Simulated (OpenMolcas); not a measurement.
# Pd²⁺ among point charges: CASSCF and CASPT2 levels and susceptibility

How does a field of 6 point charges split the states of Pd²⁺, and what χT follows?

Method: state-averaged CASSCF and CASPT2, spin-orbit coupling by RASSI with atomic mean-field integrals. Code: OpenMolcas 26.06.

## (1) What is computed

```
Species                           : Pd²⁺ (palladium, Z = 46, 44 electrons)
Basis                             : ANO-RCC-VDZP [6s5p3d1f], 43 functions
Scalar Hamiltonian                : DKH2, point nucleus
Inactive shells                   : 1s 2s 2p 3s 3p 3d 4s 4p
Active space                      : 8 electrons in 5 orbitals (4d)
Some configurations of this space : 4d8
Orbitals                          : optimised for each spin and parity, averaged over all roots
```

Outer shells as boxes (Hund's rule):

4d8
```
4d [↑↓][↑↓][↑↓][↑ ][↑ ]
```

The ion sits among 6 point charges of -1.7 e arranged as an octahedron (Oh), 1.96 Å from the ion.

The work runs as a chain of OpenMolcas steps in one folder; each step below is one input file. Labels, J, g values, rates, χT and fits are worked out afterwards by a script from the matrices that RASSI stores. The input lists half of the charges; inversion (Group=XYZ) makes the rest.

## (2) One- and two-electron integrals

Input file a.inp:

```
&GATEWAY
Coord
1

Pd 0.0 0.0 0.0
Basis=ANO-RCC-VDZP
Group=XYZ
NoMove
AngMom=0.0 0.0 0.0
AMFI
XField
3 Angstrom 0
1.960000 0.000000 0.000000 -1.700000
0.000000 1.960000 0.000000 -1.700000
0.000000 0.000000 1.960000 -1.700000
&SEWARD
```

On the command line:

```
> OMP_NUM_THREADS=1 MOLCAS_MEM=1689 MOLCAS_PROJECT=a pymolcas a.inp > a.log
```

Output:

```text
Basis set label: PD.ANO-RCC...6S5P3D1F.

      Electronic valence basis set:
      ------------------
      Associated Effective Charge  46.000000 au
      Associated Actual Charge     46.000000 au
      Nuclear Model: Point charge

      Shell  nPrim  nBasis  Cartesian Spherical Contaminant
         s      21       6        X
         p      18       5        X
         d      13       3                 X
         f       6       1                 X
                  Relativistic Douglas-Kroll-Hess integrals:
                    - DKH order of Hamiltonian: 2
                    - DKH order of Properties : 0
                  Atomic mean-field integrals
```

## (3) Reference wave functions, triplets of even parity, 10 roots

Input file a.inp:

```
&RASSCF
FileOrb=start.orb
Symmetry=1
Spin=3
nActEl=8 0 0
Inactive=9 9
Ras2=5 0
CIRoot=10 10 1
SDav=10
CIMx=300
Iter=120 100
PrWF=0.3
OrbListing=Nothing
MaxOrb=0
>>> COPY $Project.JobIph JOB001
```

start.orb holds the contracted functions of the basis, ordered by shell, or the orbitals of the step before.

Output:

```text
Wave function specifications:
      -----------------------------

      Number of closed shell electrons          36
      Number of electrons in active shells       8
      Max number of holes in RAS1 space          0
      Max nr of electrons in RAS3 space          0
      Number of inactive orbitals               18
      Number of active orbitals                  5
      Number of secondary orbitals              20
      Spin quantum number                      1.0
      State symmetry                             1
Orbital specifications:
      -----------------------

      Symmetry species                           1   2
                                                ag  au
      Frozen orbitals                            0   0
      Inactive orbitals                          9   9
      Active orbitals                            5   0
      RAS1 orbitals                              0   0
      RAS2 orbitals                              5   0
      RAS3 orbitals                              0   0
      Secondary orbitals                         7  13
      Deleted orbitals                           0   0
      Number of basis functions                 21  22
      Number of CSFs                            10
      Number of root(s) required                10
      Iter CI   SX   CI       RASSCF       Energy    max ROT     max BLB   max BLB  Level Ln srch  Step   QN
          iter iter root      energy       change     param      element    value   shift minimum  type update
 Nr of preliminary CI iterations:   1
      Total energies have been shifted. Add                -5000.00 au
        1   1    7    0   -46.34604777    0.00E+00   1.22E-01*  14  21 1  4.25E-01*  0.49   0.00    SX    NO
        2   1    7    0   -46.51709677   -1.71E-01*  2.04E-02    9  15 2  1.37E-01*  0.67   0.00    SX    NO
        3   1    6    0   -46.52888317   -1.18E-02*  1.18E-02   14  21 1  3.91E-02*  0.63   0.00    SX    NO
        4   1    6    0   -46.53003335   -1.15E-03*  2.64E-03    7  13 2  8.01E-03*  0.64   0.00    SX    NO
        5   1    5    0   -46.53021188   -1.79E-04*  3.00E-03   12  19 1  6.11E-03*  0.64   1.39    QN   YES
        6   1    5    0   -46.53025847   -4.66E-05*  2.53E-04    8  14 2 -8.72E-04*  0.64   1.09    QN   YES
        7   1    5    0   -46.53025933   -8.59E-07* -5.33E-05    9  12 2  2.40E-04*  0.64   1.20    QN   YES
        8   1    4    0   -46.53025939   -5.88E-08*  1.15E-05   14  21 1 -3.08E-05   0.64   1.13    QN   YES
        9   1    3    0   -46.53025939   -1.72E-09   1.42E-06    9  15 2  5.71E-06   0.64   1.08    QN   YES
      Convergence after  9 iterations
       10   1    3    0   -46.53025939   -1.46E-11   1.42E-06    7  13 2  1.07E-06   0.64   1.08    QN   YES
      Natural orbitals and occupation numbers for root  1
      sym 1:   2.000000   2.000000   1.000000   2.000000   1.000000
      Natural orbitals and occupation numbers for root  2
      sym 1:   2.000000   1.868857   1.868857   1.131143   1.131143
      Natural orbitals and occupation numbers for root  3
      sym 1:   1.036107   2.000000   1.036107   1.963893   1.963893
::    RASSCF root number  1 Total energy:  -5046.60059113
::    RASSCF root number  2 Total energy:  -5046.55805595
::    RASSCF root number  3 Total energy:  -5046.55805595
::    RASSCF root number  4 Total energy:  -5046.55805595
::    RASSCF root number  5 Total energy:  -5046.52971214
::    RASSCF root number  6 Total energy:  -5046.52971214
::    RASSCF root number  7 Total energy:  -5046.52971214
::    RASSCF root number  8 Total energy:  -5046.47956617
::    RASSCF root number  9 Total energy:  -5046.47956617
::    RASSCF root number 10 Total energy:  -5046.47956617
```

## (4) CASSCF: singlets of even parity, 15 roots

Input file a.inp:

```
&RASSCF
FileOrb=start.orb
Symmetry=1
Spin=1
nActEl=8 0 0
Inactive=9 9
Ras2=5 0
CIRoot=15 15 1
SDav=15
CIMx=300
Iter=120 100
PrWF=0.3
OrbListing=Nothing
MaxOrb=0
>>> COPY $Project.JobIph JOB002
```

Output:

```text
Wave function specifications:
      -----------------------------

      Number of closed shell electrons          36
      Number of electrons in active shells       8
      Max number of holes in RAS1 space          0
      Max nr of electrons in RAS3 space          0
      Number of inactive orbitals               18
      Number of active orbitals                  5
      Number of secondary orbitals              20
      Spin quantum number                      0.0
      State symmetry                             1
Orbital specifications:
      -----------------------

      Symmetry species                           1   2
                                                ag  au
      Frozen orbitals                            0   0
      Inactive orbitals                          9   9
      Active orbitals                            5   0
      RAS1 orbitals                              0   0
      RAS2 orbitals                              5   0
      RAS3 orbitals                              0   0
      Secondary orbitals                         7  13
      Deleted orbitals                           0   0
      Number of basis functions                 21  22
      Number of CSFs                            15
      Number of root(s) required                15
      Iter CI   SX   CI       RASSCF       Energy    max ROT     max BLB   max BLB  Level Ln srch  Step   QN
          iter iter root      energy       change     param      element    value   shift minimum  type update
 Nr of preliminary CI iterations:   1
      Total energies have been shifted. Add                -5000.00 au
        1   1    4    0   -46.46665744    0.00E+00  -1.90E-03   14  21 1 -5.81E-03*  0.63   0.00    SX    NO
        2   1    5    0   -46.46673894   -8.15E-05*  3.52E-04    9  10 2  3.17E-03*  0.63   0.00    SX    NO
        3   1    5    0   -46.46674493   -5.99E-06*  1.40E-04   14  21 1 -4.40E-04*  0.63   0.00    SX    NO
        4   1    5    0   -46.46674545   -5.16E-07* -3.41E-05    9  10 2  2.93E-04*  0.63   0.00    SX    NO
        5   1    4    0   -46.46674549   -4.71E-08*  1.34E-05    7  12 2  4.40E-05   0.63   1.15    QN   YES
        6   1    3    0   -46.46674550   -4.97E-09  -3.64E-07    9  13 2  3.08E-06   0.63   1.01    QN   YES
      Convergence after  6 iterations
        7   1    3    0   -46.46674550   -4.55E-12  -3.64E-07    9  13 2  6.46E-07   0.63   1.01    QN   YES
      Natural orbitals and occupation numbers for root  1
      sym 1:   1.972829   1.999993   1.027626   1.971927   1.027626
      Natural orbitals and occupation numbers for root  2
      sym 1:   1.990337   1.963173   1.027626   1.991238   1.027626
      Natural orbitals and occupation numbers for root  3
      sym 1:   1.915513   1.084513   1.084501   1.915473   2.000000
::    RASSCF root number  1 Total energy:  -5046.53230503
::    RASSCF root number  2 Total energy:  -5046.53230502
::    RASSCF root number  3 Total energy:  -5046.49484710
::    RASSCF root number  4 Total energy:  -5046.49484709
::    RASSCF root number  5 Total energy:  -5046.49484709
::    RASSCF root number  6 Total energy:  -5046.48917933
::    RASSCF root number  7 Total energy:  -5046.47372551
::    RASSCF root number  8 Total energy:  -5046.47372551
::    RASSCF root number  9 Total energy:  -5046.47372551
::    RASSCF root number 10 Total energy:  -5046.44313775
::    RASSCF root number 11 Total energy:  -5046.44313775
::    RASSCF root number 12 Total energy:  -5046.44141337
::    RASSCF root number 13 Total energy:  -5046.44141337
::    RASSCF root number 14 Total energy:  -5046.44141337
::    RASSCF root number 15 Total energy:  -5046.33115970
```

## (5) State interaction with spin-orbit coupling

Input file a.inp:

```
&RASSI
NrOfJobIphs=2 10 15
1 2 3 4 5 6 7 8 9 10
1 2 3 4 5 6 7 8 9 10 11 12 13 14 15
IphNames
JOB001
JOB002
EJob
SpinOrbit
DIPRint=1.0
SOCoupling=1000.0
Subsets=2
Property=9
'ANGMOM' 1 'ANGMOM' 2 'ANGMOM' 3 'MLTPL  1' 1 'MLTPL  1' 2 'MLTPL  1' 3
'AMFI' 1 'AMFI' 2 'AMFI' 3
SOProperty=3
'ANGMOM' 1 'ANGMOM' 2 'ANGMOM' 3
```

On the command line:

```
> OMP_NUM_THREADS=1 MOLCAS_MEM=1689 MOLCAS_PROJECT=a pymolcas a.inp > a.log
```

Output:

```text
SPIN-FREE ENERGIES:
  (Shifted by EMIN (a.u.) =      -5046.6005911285)

 SF State       Relative EMIN(au)   Rel lowest level(eV)    D:o, cm**(-1)      L_eff

     1             0.0000000000        0.0000000000              0.0000         3.0
     2             0.0425351793        1.1574411933           9335.3928         3.0
     3             0.0425351793        1.1574411933           9335.3928         3.0
     4             0.0425351793        1.1574411933           9335.3928         3.0
    11             0.0682860996        1.8581594301          14987.0665         2.7
    12             0.0682861133        1.8581598045          14987.0695         2.7
     7             0.0708789902        1.9287155800          15556.1403         2.8
     5             0.0708789902        1.9287155800          15556.1403         2.8
     6             0.0708789902        1.9287155800          15556.1403         2.8
    13             0.1057440306        2.8774416600          23208.1321         2.4
    14             0.1057440422        2.8774419760          23208.1347         2.4
    15             0.1057440428        2.8774419908          23208.1348         2.4
    16             0.1114117988        3.0316694896          24452.0635         3.9
     8             0.1210249612        3.2932569647          26561.9087         1.4
     9             0.1210249612        3.2932569647          26561.9087         1.4
    10             0.1210249612        3.2932569647          26561.9087         1.4
    17             0.1268656141        3.4521892259          27843.7839         4.0
    18             0.1268656141        3.4521892259          27843.7839         4.0
    19             0.1268656232        3.4521894741          27843.7859         4.0
    20             0.1574533747        4.2845245946          34557.0214         3.6
    21             0.1574533791        4.2845247132          34557.0223         3.6
    22             0.1591777554        4.3314473827          34935.4792         3.7
    23             0.1591777578        4.3314474502          34935.4797         3.7
    24             0.1591777578        4.3314474502          34935.4797         3.7
    25             0.2694314304        7.3316027195          59133.3639         0.7
     Dipole printing threshold changed to   1.00000000E+00
Eigenvalues of complex Hamiltonian:
   -----------------------------------
  (Shifted by EMIN (a.u.) =      -5046.6005911285)

 SO State       Relative EMIN(au)   Rel lowest level(eV)    D:o, cm**(-1)     J-value

     1            -0.0026661356        0.0000000008              0.0000         2.7
     2            -0.0026661356        0.0000000008              0.0000         3.0
     3            -0.0026661356        0.0000000000              0.0000         2.7
     4             0.0359638180        1.0511745874           8478.2948         2.8
     5             0.0359638185        1.0511746025           8478.2949         3.1
     6             0.0389206738        1.1316347331           9127.2497         2.2
     7             0.0389206738        1.1316347331           9127.2497         3.2
     8             0.0389206738        1.1316347341           9127.2497         3.2
     9             0.0442061561        1.2754600324          10287.2789         2.4
    10             0.0442061562        1.2754600360          10287.2790         2.4
    11             0.0442061562        1.2754600362          10287.2790         2.4
    12             0.0459125892        1.3218944447          10661.7977         2.4
    13             0.0607822666        1.7265189789          13925.3147         3.0
    14             0.0616281237        1.7495359239          14110.9589         2.1
    15             0.0616281329        1.7495361726          14110.9609         2.0
    16             0.0678087575        1.9177195357          15467.4512         2.6
    17             0.0678087575        1.9177195357          15467.4512         2.4
    18             0.0678087575        1.9177195368          15467.4512         2.6
    19             0.0758244174        2.1358367546          17226.6852         2.1
    20             0.0758244175        2.1358367575          17226.6852         1.8
    21             0.0758244175        2.1358367576          17226.6852         2.1
    22             0.0843677145        2.3683117110          19101.7222         2.0
    23             0.0843677184        2.3683118169          19101.7230         1.8
    24             0.1000565799        2.7952274874          22545.0301         2.0
    25             0.1000565884        2.7952277173          22545.0320         1.5
    26             0.1000565888        2.7952277285          22545.0321         2.0
    27             0.1122150896        3.1260773904          25213.5145         3.0
    28             0.1195674032        3.3261440369          26827.1609         1.9
    29             0.1195674033        3.3261440399          26827.1609         1.5
    30             0.1229881855        3.4192282638          27577.9358         1.6
    31             0.1229881855        3.4192282638          27577.9358         1.2
    32             0.1229881867        3.4192282983          27577.9361         1.6
    33             0.1249847870        3.4735585583          28016.1392         0.8
    34             0.1251263557        3.4774108410          28047.2099         2.0
    35             0.1251263585        3.4774109172          28047.2105         1.5
    36             0.1251263587        3.4774109201          28047.2106         2.0
    37             0.1282097181        3.5613134062          28723.9298         1.5
    38             0.1282097181        3.5613134061          28723.9298         3.5
    39             0.1282097259        3.5613136179          28723.9315         3.5
    40             0.1586515456        4.3896777298          35405.1386         2.7
    41             0.1586515500        4.3896778499          35405.1396         2.9
Weights of the five most important spin-orbit-free states for each spin-orbit state.

 SO State  Total energy (au)           Spin-free states, spin, and weights
 -------------------------------------------------------------------------------------------------------
    1        -0.002666       1 1.0  0.9505    3 1.0  0.0212    4 1.0  0.0189    2 1.0  0.0055   15 0.0  0.0027
    2        -0.002666       1 1.0  0.9505    4 1.0  0.0220    2 1.0  0.0214   14 0.0  0.0027    3 1.0  0.0022
    3        -0.002666       1 1.0  0.9505    3 1.0  0.0222    2 1.0  0.0187    4 1.0  0.0047   13 0.0  0.0029
    4         0.035964       4 1.0  0.5107    2 1.0  0.2258    3 1.0  0.1641   11 0.0  0.0442    6 1.0  0.0252
    5         0.035964       3 1.0  0.4363    2 1.0  0.3746    4 1.0  0.0897   12 0.0  0.0442    7 1.0  0.0332
    6         0.038921       2 1.0  0.4693    4 1.0  0.4571    6 1.0  0.0279    7 1.0  0.0278    3 1.0  0.0121
    7         0.038921       3 1.0  0.4660    4 1.0  0.3782    2 1.0  0.0943    5 1.0  0.0278    7 1.0  0.0275
    8         0.038921       3 1.0  0.4604    2 1.0  0.3749    4 1.0  0.1032    5 1.0  0.0279    6 1.0  0.0274
    9         0.044206       3 1.0  0.4481    2 1.0  0.3084    4 1.0  0.1515    1 1.0  0.0437    5 1.0  0.0182
   10         0.044206       2 1.0  0.4527    4 1.0  0.4409    1 1.0  0.0437    7 1.0  0.0180    6 1.0  0.0179
   11         0.044206       3 1.0  0.4455    4 1.0  0.3156    2 1.0  0.1470    1 1.0  0.0437    5 1.0  0.0177
   12         0.045913       4 1.0  0.3333    3 1.0  0.3333    2 1.0  0.3333   12 0.0  0.0000    7 1.0  0.0000
```

These steps took 4.4 s in all on 1 thread of Arm Neoverse V2, shared host.

Spin-free states, with their symmetry labels:

| state | degeneracy | E (cm-1) | free-ion L (%) |
| --- | --- | --- | --- |
| 3A2 | 1 | 0 | F (100) |
| 3T2 | 3 | 9335 | F (100) |
| 1E | 2 | 14987 | D (73) |
| 3T1 | 3 | 15556 | F (87) |
| 1T2 | 3 | 23208 | D (83) |
| 1A1 | 1 | 24452 | G (94) |
| 3T1 | 3 | 26562 | P (87) |
| 1T1 | 3 | 27844 | G (100) |
| 1E | 2 | 34557 | G (73) |
| 1T2 | 3 | 34935 | G (83) |
| 1A1 | 1 | 59133 | S (94) |

With spin-orbit coupling:

| E (cm-1) | Degeneracy | Label | 2S+1 |
| --- | --- | --- | --- |
| 0.0 | 3 | T2 | 3 |
| 8478 | 2 | E | 3 |
| 9127 | 3 | T1 | 3 |
| 10287 | 3 | T2 | 3 |
| 10662 | 1 | A2 | 3 |
| 13925 | 1 | A1 | 3 |
| 14111 | 2 | E | 1 |
| 15467 | 3 | T1 | 3 |
| 17227 | 3 | T2 | 3 |
| 19102 | 2 | E | 3 |
| 22545 | 3 | T2 | 1 |
| 25214 | 1 | A1 | 1 |
| 26827 | 2 | E | 3 |
| 27578 | 3 | T1 | 3 |
| 28016 | 1 | A1 | 3 |
| 28047 | 3 | T2 | 3 |
| 28724 | 3 | T1 | 1 |
| 35405 | 2 | E | 1 |
| 35743 | 3 | T2 | 1 |
| 60148 | 1 | A1 | 1 |

Powder χT (cm³ K/mol): 1.64 at 2 K, 1.64 at 5 K, 1.64 at 10 K, 1.64 at 20 K, 1.65 at 50 K, 1.66 at 100 K, 1.67 at 150 K, 1.68 at 200 K, 1.69 at 250 K, 1.70 at 300 K.

[end of part 1 of 2]
